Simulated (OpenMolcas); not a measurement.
# CPF/ANO-RCC-MB (DKH2) run of RbNa (SMILES [Na][Rb])

What is the energy change on altering one bond length of RbNa at CPF/ANO-RCC-MB (DKH2)? 

The calculation is run with OpenMolcas 26.06.

4 further runs of the same task are left out: 4 set aside as unsound or not needed.

**What is known from experiment.**

For ²³Na⁸⁷Rb in its X ¹Σ⁺ ground state, two-photon Raman (STIRAP) spectroscopy of ultracold molecules at 335.2 G gives binding energies of 149.20997 ± 0.00009 THz for v = 0, J = 0 and 146.03718 ± 0.00009 THz for v = 1, J = 0 [1]. Both are measured from separated Na and Rb atoms, each in F = 1, M_F = 1 at that field, and the wavelength meter sets the uncertainty [1]. Their difference puts the first vibrational interval at 3.17279 THz.

Microwave and Raman spectra of the same species give a v = 0 rotational constant of 2.0896628 ± 0.0000004 GHz [1]. The hyperfine fit yields nuclear quadrupole couplings (eqQ) of −3.048 ± 0.013 MHz for ⁸⁷Rb and −0.139 ± 0.040 MHz for ²³Na, and a scalar nuclear spin–spin coupling c₄ of 6.56 ± 0.23 kHz, with the very small constants c_Na, c_Rb and c₃ held at literature values [1]. A static calculation at the potential minimum should give a well depth larger than the v = 0 binding energy by the zero-point energy, roughly 1.6 THz, and a rotational constant slightly above the v = 0 value.

Sources

[1] "High-resolution Internal State Control of Ultracold $^{23}$Na$^{87}$Rb Molecules" (2018, arXiv:1801.00108)

The runs below aren't set against these values.

## Step 1: The molecule

The species is RbNa (2 atoms), meant as a singlet with charge 0. As SMILES, `[Na][Rb]`. Geometry: a GFN2-xTB relaxation, a rough one for these elements and not checked as a minimum.

Bond lengths: Na1–Rb2 3.278 Å.

## Step 2: A single-point energy at CPF/ANO-RCC-MB (DKH2)

The input, job.inp:

```
* NaRb CPF
>>> EXPORT MOLCAS_PRINT=2

&GATEWAY
  Coord
  2
  angstrom
  Na       0.000000       0.000000       0.000000
  Rb       0.000000       0.000000       3.278080
  Basis
  ANO-RCC-MB
  Group
  NoSym

&SEWARD

&SCF
  PrOrbitals
  1 2

&MOTRA
  Frozen
  15

&GUGA
  Electrons
  18
  Spin
  1
  Inactive
  9
  Active
  0
  CIAll
  1

&CPF
  CPF
```

The run is started by

```console
$ export MOLCAS_MEM=1860
$ pymolcas job.inp > job.log
```

Standard output:

```text
--- Start Module: gateway ---
[...]
--- Stop Module: gateway /rc=_RC_ALL_IS_WELL_ ---
[...]
      Basis functions           31
[...]
       Convergence after   7 Iterations
[...]
::    Total SCF energy                              -3140.9385613178
[...]
      Total spin, S                                     0.0000000000
[...]
      *** WARNING: Default frozen orbitals is overwritten by user input.
      *** Default values:  17
[...]
--- Start Module: guga ---
[...]
--- Stop Module: guga /rc=_RC_ALL_IS_WELL_ ---
--- Start Module: cpf ---
[...]
      Active orbitals                            0       0
[...]
      Spin quantum number                      0.0
[...]
     FINAL CPF ENERGY        -3140.95771574
     FINAL CORRELATION ENERGY   -0.01915442  REFERENCE ENERGY   -3140.93856132
[...]
      Total electronic charge=   48.000000
      Total            charge=   -0.000000
[...]
      Dipole Moment (debye):
      Origin of the operator (angstrom)=    0.0000    0.0000    2.5796
                   X=  3.2080E-10               Y=  6.2882E-10               Z=  4.4881E+00           Total=  4.4881E+00
      Quadrupole Moment (debye*angstrom):
[...]
--- Stop Module: cpf /rc=_RC_ALL_IS_WELL_ ---
[...]
```

Wall time 3.9 s (1 thread of AMD EPYC 9R14 (Zen 4), shared host); peak memory 0.38 GiB.

## Step 3: The distorted shape

The input, job.input:

```
&GATEWAY
COORD
2
angstrom
Na       0.000000       0.000000       0.327780
Rb       0.000000       0.000000       3.278080
BASIS=ANO-RCC-MB
GROUP=NoSym
&SEWARD
&SCF
PRORBITALS=1 2
&MOTRA
FROZEN=15
&GUGA
ELECTRONS=18
SPIN=1
INACTIVE=9
ACTIVE=0
CIALL=1
&CPF
CPF
```

The run is started by

```console
$ export MOLCAS_MEM=1860
$ pymolcas job.input > job.log
```

Standard output:

```text
--- Start Module: gateway ---
[...]
--- Stop Module: gateway /rc=_RC_ALL_IS_WELL_ ---
[...]
      Basis functions           31
[...]
       Convergence after   7 Iterations
[...]
::    Total SCF energy                              -3140.9287001147
[...]
      Total spin, S                                     0.0000000000
[...]
      *** WARNING: Default frozen orbitals is overwritten by user input.
      *** Default values:  17
[...]
--- Start Module: guga ---
[...]
--- Stop Module: guga /rc=_RC_ALL_IS_WELL_ ---
--- Start Module: cpf ---
[...]
      Active orbitals                            0       0
[...]
      Spin quantum number                      0.0
[...]
     FINAL CPF ENERGY        -3140.94816930
     FINAL CORRELATION ENERGY   -0.01946918  REFERENCE ENERGY   -3140.92870011
[...]
      Total electronic charge=   48.000000
      Total            charge=    0.000000
[...]
      Dipole Moment (debye):
      Origin of the operator (angstrom)=    0.0000    0.0000    2.6495
                   X=  1.8281E-09               Y=  1.8727E-10               Z=  4.4290E+00           Total=  4.4290E+00
      Quadrupole Moment (debye*angstrom):
[...]
--- Stop Module: cpf /rc=_RC_ALL_IS_WELL_ ---
[...]
```

Wall time 3.9 s (1 thread of AMD EPYC 9R14 (Zen 4), shared host); peak memory 0.38 GiB.

## Step 4: Outcome

Level: CPF/ANO-RCC-MB (DKH2), 15 core orbitals frozen.

```
                                                           quantity           value
                                          first shape: total energy  -3140.95772 Eh
                    first shape: dipole moment (mean-field density)          3.87 D
                   first shape: HOMO energy (Hartree–Fock orbitals)        -3.97 eV
                   first shape: LUMO energy (Hartree–Fock orbitals)         0.15 eV
                 first shape: HOMO–LUMO gap (Hartree–Fock orbitals)         4.12 eV
          first shape: correlation energy (15 core orbitals frozen)       -19.2 mEh
                                      distorted shape: total energy  -3140.94817 Eh
                distorted shape: dipole moment (mean-field density)          3.66 D
               distorted shape: HOMO energy (Hartree–Fock orbitals)        -4.07 eV
               distorted shape: LUMO energy (Hartree–Fock orbitals)         0.20 eV
             distorted shape: HOMO–LUMO gap (Hartree–Fock orbitals)         4.27 eV
      distorted shape: correlation energy (15 core orbitals frozen)       -19.5 mEh
energy change with the Na1–Rb2 bond shortened from 3.278 to 2.950 Å        0.260 eV
```

In words: With the Na1–Rb2 bond shortened from 3.278 to 2.950 Å the energy rises by 0.26 eV (6.0 kcal/mol). The first shape isn't relaxed at this level, so the change isn't measured from a minimum. The minimal basis adds a large error of its own.
